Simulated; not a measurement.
# RbNb2P3: one candidate of a structure search, part 3 of 3

The task: take a trial cell of RbNb2P3 to zero force and stress.

DFT PBE, scalar-relativistic, plane waves, PAW. Earlier steps stand in the parts before.

### Step 4. Relaxation on the finer mesh

The end of the coarse run is made exact in the group found at a tolerance of 0.06 Å and reduced to its primitive cell.

input.yaml reads:

```yaml
crystal:
  lattice:
    - [6.8231324283, 0.0, 0.0]
    - [-3.4115662142, 5.9090060163, 0.0]
    - [0.0, 0.0, 3.1805584774]
  atoms:
    - { symbol: Rb, position: [0.0, 0.0, 0.0] }
    - { symbol: Nb, position: [0.6666666667, 0.3333333333, 0.0] }
    - { symbol: Nb, position: [0.3333333333, 0.6666666667, 0.0] }
    - { symbol: P, position: [0.5, 0.0, 0.5] }
    - { symbol: P, position: [0.0, 0.5, 0.5] }
    - { symbol: P, position: [0.5, 0.5, 0.5] }
basis:
  ecutwfc: 420
kpoints:
  mp_grid: { grid: [6, 6, 12] }
hamiltonian:
  xc: pbe
scf:
  occupations: { method: gaussian, width: 0.1 }
output:
  forces: true
  stress: true
  eigenvalues: true
relax:
  adjacent_minimum: "off"
  f_tol: 0.01
  max_steps: 80
  cell: { stress_tol: 0.05 }
```

On the command line:

```
dft run input.yaml --threads 1 --pin off --max-ram 2048MiB --backend cpu --events-out ev --progress --plain --runs-dir out
```

Standard output:

```text
Warning: RAYON_NUM_THREADS=1 ignored (pool sized by the plan → 1); use --threads N
Engine: dft, x86_64-unknown-linux-gnu
Pseudopotentials: kind: paw
Pseudopotential: Rb, paw, valence charge 9, recommended cutoff 420 eV (normal), Rb.paw
Pseudopotential: Nb, paw, valence charge 13, recommended cutoff 420 eV (normal), Nb.paw
Pseudopotential: P, paw, valence charge 5, recommended cutoff 420 eV (normal), P.paw
Functional definition: PBE
  parameter kappa = 0.804
  parameter beta = 0.06672455060314922
  exchange = pbe_x(kappa = kappa, mu = beta*pi^2/3)
  correlation = pbe_c(beta = beta)
Crystal: 6 atoms, lattice volume = 128.234 Å³
Basis set: ecut = 420 eV, 2519 PW (Γ), exchange–correlation on 96×96×48 points (8 copies of the dense FFT grid, shifted against one another)
Bands: 31, of which v1, the nominal top of the filled ones, is band 25 counted from 1 (24 counted from 0)
Symmetry: 24 space group operations
Space group: P6/mmm (ITA 191), of the structure as read, at distance tolerance 5.0e-5 Å
k-points: 49 of 432
Non-local potential: Rb, projectors of the file, l = 0: 3, l = 1: 2, l = 2: 2
Non-local potential: Nb, projectors of the file, l = 0: 3, l = 1: 2, l = 2: 2, l = 3: 1
Non-local potential: P, projectors of the file, l = 0: 2, l = 1: 2, l = 2: 2
PAW form: soft (Blöchl's): semilocal exchange-correlation on the pseudo side does not see the compensation charge
PAW one-centre angular grid: Rb, 110 points (default); XC on 64 Gauss nodes
PAW one-centre angular grid: Nb, 590 points (default); XC on 64 Gauss nodes
PAW one-centre angular grid: P, 110 points (default); XC on 64 Gauss nodes
Initial density: superposition of atomic densities (neutral atoms: chi_scale 0, normalization atom), corrected by the library's trained network
Initial wavefunctions: pseudopotential atomic-orbital guess
Functional: x = pbe(κ = 0.804, μ = 0.2195149727645171), c = pbe(β = 0.06672455060314922)
SCF iter   1: F=—  HF=-14641.467713 eV  |F-HF|=—  |Δ(HF+E_count)|=         —  Δρ=4.91e-3  dr2=3.07e-2  ethr=1.77e-3  ⟨swp⟩=8.8  Hψ=8189  notcnv=0
preconditioner: auto → Kerker (q_TF=auto, 2.332 Å⁻¹)  [metal: Δε(μ)=0.025 eV  Ē_g=7.519 eV  σ=0.100 eV  W_gap=0.14  n_scr=32 (ndim 8)  ℏωp=18.5 eV  f_vac=0.000  D(μ)=4.78/eV (n_scr^D=32)]
SCF iter   2: F=—  HF=-14641.464704 eV  |F-HF|=—  |Δ(HF+E_count)|=   3.01e-3  Δρ=2.62e-3  dr2=1.42e-2  ethr=6.14e-5  ⟨swp⟩=1.9  Hψ=2107  notcnv=0  defer=2
SCF iter   3: F=—  HF=-14641.463210 eV  |F-HF|=—  |Δ(HF+E_count)|=   1.49e-3  Δρ=5.99e-4  dr2=2.86e-3  ethr=2.83e-5  ⟨swp⟩=2.5  Hψ=2262  notcnv=0  defer=2
SCF iter   4: F=—  HF=-14641.462258 eV  |F-HF|=—  |Δ(HF+E_count)|=   9.52e-4  Δρ=3.12e-4  dr2=5.29e-4  ethr=5.72e-6  ⟨swp⟩=2.1  Hψ=1964  notcnv=0  defer=2
SCF iter   5: F=—  HF=-14641.462065 eV  |F-HF|=—  |Δ(HF+E_count)|=   1.92e-4  Δρ=1.07e-4  dr2=3.16e-5  ethr=1.06e-6  ⟨swp⟩=2.0  Hψ=2259  notcnv=0  defer=2
SCF iter   6: F=—  HF=-14641.462019 eV  |F-HF|=—  |Δ(HF+E_count)|=   4.66e-5  Δρ=3.27e-5  dr2=1.89e-6  ethr=6.31e-8  ⟨swp⟩=2.0  Hψ=2344  notcnv=0  defer=2
SCF iter   7: F=-14641.462020 eV  HF=-14641.462020 eV  |F-HF|=4.32e-8  |Δ(HF+E_count)|=   8.42e-7  Δρ=6.53e-6  dr2=5.80e-8  ethr=2.00e-10  ⟨swp⟩=8.6  Hψ=8366  notcnv=0
SCF 1 converged in 7 iterations: F = -14641.462020 eV  dr2 = 5.80e-8
relax step   1: F+E_penalty+E_count = -14641.46201966 eV  Δ(F+E_penalty+E_count) = +0.000e0 eV  max|allowed force component| = 3.624e-17 eV/Å  Δτ_max = 0.0000 Å  P = +0.222 GPa  Ω = 128.234 Å³  (7 SCF iters, dr2 threshold 1.00e-7 eV, accepted)
Crystal: 6 atoms, lattice volume = 128.580 Å³
Initial density: handed on by an earlier stage of this run
Initial wavefunctions: those handed on with the density
iter 1 solved again at ethr=1.62e-7 eV; its pass at ethr=3.10e-3 eV (dr2=8.10e-5 eV) is discarded
SCF iter   1: F=—  HF=-14641.462243 eV  |F-HF|=—  |Δ(HF+E_count)|=         —  Δρ=1.96e-4  dr2=7.92e-5  ethr=1.62e-7  ⟨swp⟩=3.0  Hψ=8333  notcnv=0
preconditioner: auto → Kerker (q_TF=auto, 2.331 Å⁻¹)  [metal: Δε(μ)=0.025 eV  Ē_g=7.479 eV  σ=0.100 eV  W_gap=0.14  n_scr=32 (ndim 8)  ℏωp=18.5 eV  f_vac=0.000  D(μ)=5.19/eV (n_scr^D=44)]
SCF iter   2: F=—  HF=-14641.462188 eV  |F-HF|=—  |Δ(HF+E_count)|=   5.43e-5  Δρ=1.06e-4  dr2=2.59e-5  ethr=1.58e-7  ⟨swp⟩=1.0  Hψ=1520  notcnv=0
SCF iter   3: F=—  HF=-14641.462181 eV  |F-HF|=—  |Δ(HF+E_count)|=   7.13e-6  Δρ=1.73e-5  dr2=1.41e-6  ethr=5.17e-8  ⟨swp⟩=2.1  Hψ=2113  notcnv=0
iter 4 did not close the SCF: its close was put off for the readings that it lacked (scf_convergence_deferred on its scf_iter line)
SCF iter   4: F=-14641.462181 eV  HF=-14641.462181 eV  |F-HF|=1.63e-7  |Δ(HF+E_count)|=   3.41e-7  Δρ=6.71e-6  dr2=2.35e-7  ethr=2.81e-9  ⟨swp⟩=2.0  Hψ=2118  notcnv=0
iter 5 did not close the SCF: its close was put off for the readings that it lacked (scf_convergence_deferred on its scf_iter line)
SCF iter   5: F=-14641.462181 eV  HF=-14641.462181 eV  |F-HF|=3.72e-8  |Δ(HF+E_count)|=   6.89e-8  Δρ=2.80e-6  dr2=4.98e-8  ethr=4.70e-10  ⟨swp⟩=2.3  Hψ=2096  notcnv=0
SCF iter   6: F=-14641.462181 eV  HF=-14641.462181 eV  |F-HF|=1.72e-9  |Δ(HF+E_count)|=   1.85e-8  Δρ=1.27e-6  dr2=4.51e-9  ethr=9.95e-11  ⟨swp⟩=4.0  Hψ=5829  notcnv=0
SCF 2 converged in 6 iterations: F = -14641.462181 eV  dr2 = 4.51e-9
relax step   2: F+E_penalty+E_count = -14641.46218077 eV  Δ(F+E_penalty+E_count) = -1.611e-4 eV  max|allowed force component| = 5.551e-17 eV/Å  Δτ_max = 0.0000 Å  P = -0.066 GPa  Ω = 128.580 Å³  energy of the carried Pulay correction = -3.477e-5 eV  (6 SCF iters, dr2 threshold 2.39e-7 eV, accepted)
Crystal: 6 atoms, lattice volume = 128.505 Å³
iter 1 solved again at ethr=1.57e-8 eV; its pass at ethr=3.10e-3 eV (dr2=7.85e-6 eV) is discarded
SCF iter   1: F=—  HF=-14641.462254 eV  |F-HF|=—  |Δ(HF+E_count)|=         —  Δρ=6.04e-5  dr2=7.88e-6  ethr=1.57e-8  ⟨swp⟩=3.0  Hψ=8192  notcnv=0
preconditioner: auto → Kerker (q_TF=auto, 2.331 Å⁻¹)  [metal: Δε(μ)=0.027 eV  Ē_g=7.480 eV  σ=0.100 eV  W_gap=0.15  n_scr=32 (ndim 8)  ℏωp=18.5 eV  f_vac=0.000  D(μ)=5.20/eV (n_scr^D=44)]
SCF iter   2: F=—  HF=-14641.462212 eV  |F-HF|=—  |Δ(HF+E_count)|=   4.27e-5  Δρ=3.20e-5  dr2=2.43e-6  ethr=1.57e-8  ⟨swp⟩=2.0  Hψ=1685  notcnv=0
SCF iter   3: F=—  HF=-14641.462211 eV  |F-HF|=—  |Δ(HF+E_count)|=   6.36e-7  Δρ=5.38e-6  dr2=1.36e-7  ethr=4.87e-9  ⟨swp⟩=2.3  Hψ=2114  notcnv=0
iter 4 did not close the SCF: its close was put off for the readings that it lacked (scf_convergence_deferred on its scf_iter line)
SCF iter   4: F=-14641.462211 eV  HF=-14641.462211 eV  |F-HF|=1.43e-8  |Δ(HF+E_count)|=   3.09e-8  Δρ=2.24e-6  dr2=2.17e-8  ethr=2.73e-10  ⟨swp⟩=2.0  Hψ=2097  notcnv=0
iter 5 did not close the SCF: its close was put off for the readings that it lacked (scf_convergence_deferred on its scf_iter line)
SCF iter   5: F=-14641.462211 eV  HF=-14641.462211 eV  |F-HF|=3.34e-9  |Δ(HF+E_count)|=   5.60e-9  Δρ=8.51e-7  dr2=4.34e-9  ethr=4.34e-11  ⟨swp⟩=2.2  Hψ=2114  notcnv=0
SCF iter   6: F=-14641.462211 eV  HF=-14641.462211 eV  |F-HF|=2.51e-10  |Δ(HF+E_count)|=   1.59e-9  Δρ=4.36e-7  dr2=6.03e-10  ethr=8.68e-12  ⟨swp⟩=3.7  Hψ=5778  notcnv=0
SCF 3 converged in 6 iterations: F = -14641.462211 eV  dr2 = 6.03e-10
relax step   3: F+E_penalty+E_count = -14641.46221090 eV  Δ(F+E_penalty+E_count) = -3.014e-5 eV  max|allowed force component| = 3.238e-17 eV/Å  Δτ_max = 0.0000 Å  P = +0.000 GPa  Ω = 128.505 Å³  energy of the carried Pulay correction = -2.713e-5 eV  (6 SCF iters, dr2 threshold 2.62e-8 eV, accepted)
Initial wavefunctions: pseudopotential atomic-orbital guess (no wavefunctions were taken with the density)
iter 1 solved again at ethr=3.12e-8 eV; its pass at ethr=3.10e-3 eV (dr2=1.56e-5 eV) is discarded
SCF iter   1: F=—  HF=-14641.462282 eV  |F-HF|=—  |Δ(HF+E_count)|=         —  Δρ=7.03e-6  dr2=4.95e-9  ethr=3.12e-8  ⟨swp⟩=5.1  Hψ=13414  notcnv=0
preconditioner: auto → Kerker (q_TF=auto, 2.331 Å⁻¹)  [metal: Δε(μ)=0.027 eV  Ē_g=7.481 eV  σ=0.100 eV  W_gap=0.15  n_scr=32 (ndim 8)  ℏωp=18.5 eV  f_vac=0.000  D(μ)=5.19/eV (n_scr^D=44)]
SCF iter   2: F=—  HF=-14641.462239 eV  |F-HF|=—  |Δ(HF+E_count)|=   4.27e-5  Δρ=3.47e-6  dr2=1.00e-9  ethr=9.89e-12  ⟨swp⟩=3.9  Hψ=3854  notcnv=0
SCF iter   3: F=—  HF=-14641.462240 eV  |F-HF|=—  |Δ(HF+E_count)|=   1.09e-7  Δρ=1.50e-6  dr2=3.60e-10  ethr=2.00e-12  ⟨swp⟩=2.0  Hψ=1939  notcnv=0
SCF iter   4: F=—  HF=-14641.462240 eV  |F-HF|=—  |Δ(HF+E_count)|=   2.41e-8  Δρ=1.36e-7  dr2=6.77e-11  ethr=1.00e-12  ⟨swp⟩=2.0  Hψ=2224  notcnv=0
iter 5 did not close the SCF: its close was put off for the readings that it lacked (scf_convergence_deferred on its scf_iter line)
SCF iter   5: F=-14641.462240 eV  HF=-14641.462240 eV  |F-HF|=1.09e-11  |Δ(HF+E_count)|=  5.09e-11  Δρ=6.15e-8  dr2=6.41e-12  ethr=1.00e-12  ⟨swp⟩=1.4  Hψ=1566  notcnv=0
iter 6 did not close the SCF: its close was put off for the readings that it lacked (scf_convergence_deferred on its scf_iter line)
SCF iter   6: F=-14641.462240 eV  HF=-14641.462240 eV  |F-HF|=3.64e-12  |Δ(HF+E_count)|=  3.64e-12  Δρ=4.26e-8  dr2=1.46e-12  ethr=1.00e-12  ⟨swp⟩=1.1  Hψ=1523  notcnv=0
iter 7 did not close the SCF: its close was put off for the readings that it lacked (scf_convergence_deferred on its scf_iter line)
SCF iter   7: F=-14641.462240 eV  HF=-14641.462240 eV  |F-HF|=1.82e-12  |Δ(HF+E_count)|=  5.46e-12  Δρ=2.27e-8  dr2=3.15e-13  ethr=1.00e-12  ⟨swp⟩=1.1  Hψ=1522  notcnv=0
iter 8 did not close the SCF: its close was put off for the readings that it lacked (scf_convergence_deferred on its scf_iter line)
SCF iter   8: F=-14641.462240 eV  HF=-14641.462240 eV  |F-HF|=5.46e-12  |Δ(HF+E_count)|=    0.00e0  Δρ=9.02e-9  dr2=5.04e-14  ethr=1.00e-12  ⟨swp⟩=1.0  Hψ=1520  notcnv=0
SCF iter   9: F=-14641.462240 eV  HF=-14641.462240 eV  |F-HF|=0.00e0  |Δ(HF+E_count)|=  1.82e-12  Δρ=3.75e-9  dr2=8.42e-15  ethr=1.00e-12  ⟨swp⟩=3.6  Hψ=4472  notcnv=0
SCF 4 converged in 9 iterations: F = -14641.462240 eV  dr2 = 8.42e-15
relax step   4: F+E_penalty+E_count = -14641.46223956 eV  Δ(F+E_penalty+E_count) = -2.866e-5 eV  max|allowed force component| = 1.773e-17 eV/Å  Δτ_max = 0.0000 Å  P = +0.000 GPa  Ω = 128.505 Å³  stress off target by 8.94e-4 GPa  SCF on the basis re-selected at this cell (its energy is not comparable with the rows above)  (9 SCF iters)
basis re-selected at this cell: Δ(F+E_penalty+E_count) = -2.866e-5 eV, ΔP = +0.000 GPa vs the last step (what re-selecting the basis moved, of the pressure what is left beyond the Pulay correction that the steps carried, after the strain that the cell walked since its last selection, with what the two solves' SCF thresholds leave and, on support functions, any second-order correction that the steps lacked; it is no measure of the basis error at this ecutwfc). This SCF's stress stands 8.94e-4 GPa from its target on what of the cell is left free (relax.cell.stress_tol is 5.00e-2 GPa) and its largest allowed force component is 1.77e-17 eV/Å (relax.f_tol is 1.00e-2 eV/Å): within both
SCF converged after 9 iterations
Free energy (F): -14641.462240 eV
Harris-Foulkes:  -14641.462240 eV  (|F-HF|=0.00e0)
Internal energy: -14641.436265 eV  (E = F + TS)
E sigma→0 (E₀):  -14641.449252 eV
Entropy (-TS):   -0.025975 eV (-4.329 meV/atom)
Fermi energy:    10.466755 eV
--- Per-component energies (eV) ---
  E_band       = -328.663285
  E_kinetic    = 1194.521415
  E_local      = -3018.592349  (includes V_loc(G=0)·N_el)
  E_nonlocal   = 514.406229
  E_hartree    = 1000.915609
  E_xc         = -667.321145
  E_vxc        = -746.787706  (∫ρ·V_xc dr)
  E_paw        = -10472.711068  (= ΣΔE_a)
  E_vpaw       = -274.042117  (= ΣTr[D̂ρ^β])
  E_aug_tail   = 0.000025  (compensation charges beyond the density's cutoff)
  E_ewald      = -3192.654981
  E_smearing   = -0.025975  (= −TS)
  E_closure    = -0.000000  (closes the sum)
  Σ components = -14641.462240   (vs F -14641.462240, Δ=0.00e0)
--- Forces (eV/Å), atoms counted from 1 ---
  atom   1  Rb     0.00000000     0.00000000     0.00000000
  atom   2  Nb    -0.00000000    -0.00000000     0.00000000
  atom   3  Nb     0.00000000     0.00000000    -0.00000000
  atom   4  P      0.00000000     0.00000000     0.00000000
  atom   5  P      0.00000000     0.00000000     0.00000000
  atom   6  P     -0.00000000     0.00000000     0.00000000
  max |Σ_I F_I| component: 4.63e-18 eV/Å
--- Stress (GPa, compression-positive) ---
        0.000894       0.000000       0.000000
        0.000000       0.000894       0.000000
        0.000000       0.000000      -0.000582
  P = ⅓ Tr σ = 0.0004 GPa (0.004 kbar)
--- Band table (eV; the first three rows and the last of 49) ---
  k-point 0: bands = ["-44.9562", "-44.9530", "-21.0993", "-21.0993", "-21.0526", "-21.0526", "-20.9318", "-20.9256", "-17.5173", "-1.7044", "-1.6337", "-1.6337", "-0.6542", "0.0671", "0.0671", "3.8257", "6.4370", "6.4370", "7.5156", "8.5739", "8.5739", "8.6850", "8.6850", "9.9544", "9.9719", "9.9719", "10.5398", "10.7267", "10.7267", "11.1932", "12.2483"]
  k-point 1: bands = ["-44.9540", "-44.9509", "-21.0953", "-21.0953", "-21.0493", "-21.0493", "-20.9598", "-20.9526", "-17.4990", "-1.6102", "-1.6102", "-1.6093", "-0.8099", "0.0960", "0.0960", "3.9859", "6.4446", "6.4446", "7.5488", "8.2144", "8.2144", "8.3966", "8.3966", "10.0195", "10.2421", "10.2421", "10.6148", "10.8367", "11.1065", "11.1065", "12.4974"]
  k-point 2: bands = ["-44.9482", "-44.9451", "-21.0845", "-21.0845", "-21.0405", "-21.0405", "-21.0356", "-21.0257", "-17.4485", "-1.5449", "-1.5449", "-1.4382", "-1.1045", "0.1767", "0.1767", "4.4435", "6.3946", "6.3946", "7.4229", "7.5384", "7.5384", "7.9988", "7.9988", "10.2079", "10.3916", "10.7158", "10.7158", "10.8276", "11.7746", "11.7746", "13.0797"]
  k-point 48: bands = ["-44.9226", "-44.9226", "-21.3265", "-21.3265", "-21.0425", "-21.0219", "-21.0219", "-21.0012", "-17.2311", "-2.7456", "-1.2675", "-1.2675", "0.4895", "0.4895", "0.5112", "5.2457", "5.2457", "5.8671", "6.0370", "6.2057", "6.2057", "8.3495", "9.7496", "9.7496", "10.1469", "10.4682", "10.4682", "10.9130", "13.0692", "13.0692", "13.0834"]
--- Relaxed structure (3 steps of the walk, 3 accepted, 1 SCFs on fresh bases) ---
  F+E_penalty+E_count = -14641.46223956 eV   max|allowed force component| = 1.773e-17 eV/Å   (the final SCF, on the basis selected at the relaxed cell)
  cell:  # Å, volume = 128.5046 Å³
    - [6.8259080699359, 2.8879541904174456e-11, 1.221513752860832e-35]
    - [-3.41295403499296, 5.911409792447257, -3.7567644509076885e-36]
    - [5.694006327361144e-36, 1.2653347394135874e-36, 3.184690965250717]
  atoms:
    - { symbol: Rb, position: [1.7141023336849065e-35, 4.781457269815511e-36, 0.0] }
    - { symbol: Nb, position: [0.6666666666666669, 0.33333333333333337, 3.3409558876152446e-52] }
    - { symbol: Nb, position: [0.3333333333333333, 0.6666666666666667, -8.352389719038111e-53] }
    - { symbol: P, position: [0.5, -1.070247862872802e-37, 0.5000000000000001] }
    - { symbol: P, position: [-4.706002200692061e-37, 0.5, 0.5000000000000001] }
    - { symbol: P, position: [0.5, 0.5, 0.5000000000000001] }
```

It took 28 s on 1 thread of Intel Xeon 6975P-C (Granite Rapids), shared host; peak memory 0.63 GiB.

Step by step:

| step | E - E(step 1) (eV/cell) | largest force component (eV/Å) | pressure (GPa) | volume (Å³) |
| --- | --- | --- | --- | --- |
| 1 | 0.0000 | 0.0000 | 0.22 | 128.23 |
| 2 | -0.0002 | 0.0000 | -0.07 | 128.58 |
| 3 | -0.0002 | 0.0000 | 0.00 | 128.50 |
| 4 | -0.0002 | 0.0000 | 0.00 | 128.50 |

Step 1 is the start. Step 4 repeats the geometry before it on a plane-wave basis chosen anew for that cell, so its energy need not be comparable with the rows above.

|  | before | after | change |
| --- | --- | --- | --- |
| a (Å) | 6.823 | 6.826 | 0.0 % |
| b (Å) | 6.823 | 6.826 | 0.0 % |
| c (Å) | 3.181 | 3.185 | +0.1 % |
| volume (Å³/atom) | 21.37 | 21.42 | +0.2 % |
| shortest distance (Å) | 2.532 | 2.533 | +0.1 % |
| space group (0.01 Å) | P6/mmm | P6/mmm | same |

Forces and stress were held to the start's 24 operations: a distortion of lower symmetry was not tested.

### Step 5. What came out

What follows sums up all 3 parts. Changes of volume or cell count from the first structure of part 1.

```
                              quantity                                                                       value
symmetry at the end (tolerance 0.05 Å)                                                space group P6/mmm (No. 191)
                     conventional cell  a = 6.826 Å, b = 6.826 Å, c = 3.185 Å, α = 90.00°, β = 90.00°, γ = 120.00°
                                volume                                                               21.42 Å³/atom
     energy over the elements, black P                                                               -0.42 eV/atom
                       gap on the mesh                                                                none (metal)
```

What this shows: The space group P6/mmm (No. 191) is kept, and the volume per atom shrinks by 0.6 % from the first guess. It lies below the elements, which doesn't yet make it stable: competing phases were not computed in this session. No finished test with a distortion of lower symmetry is shown, so the end may be a saddle point.
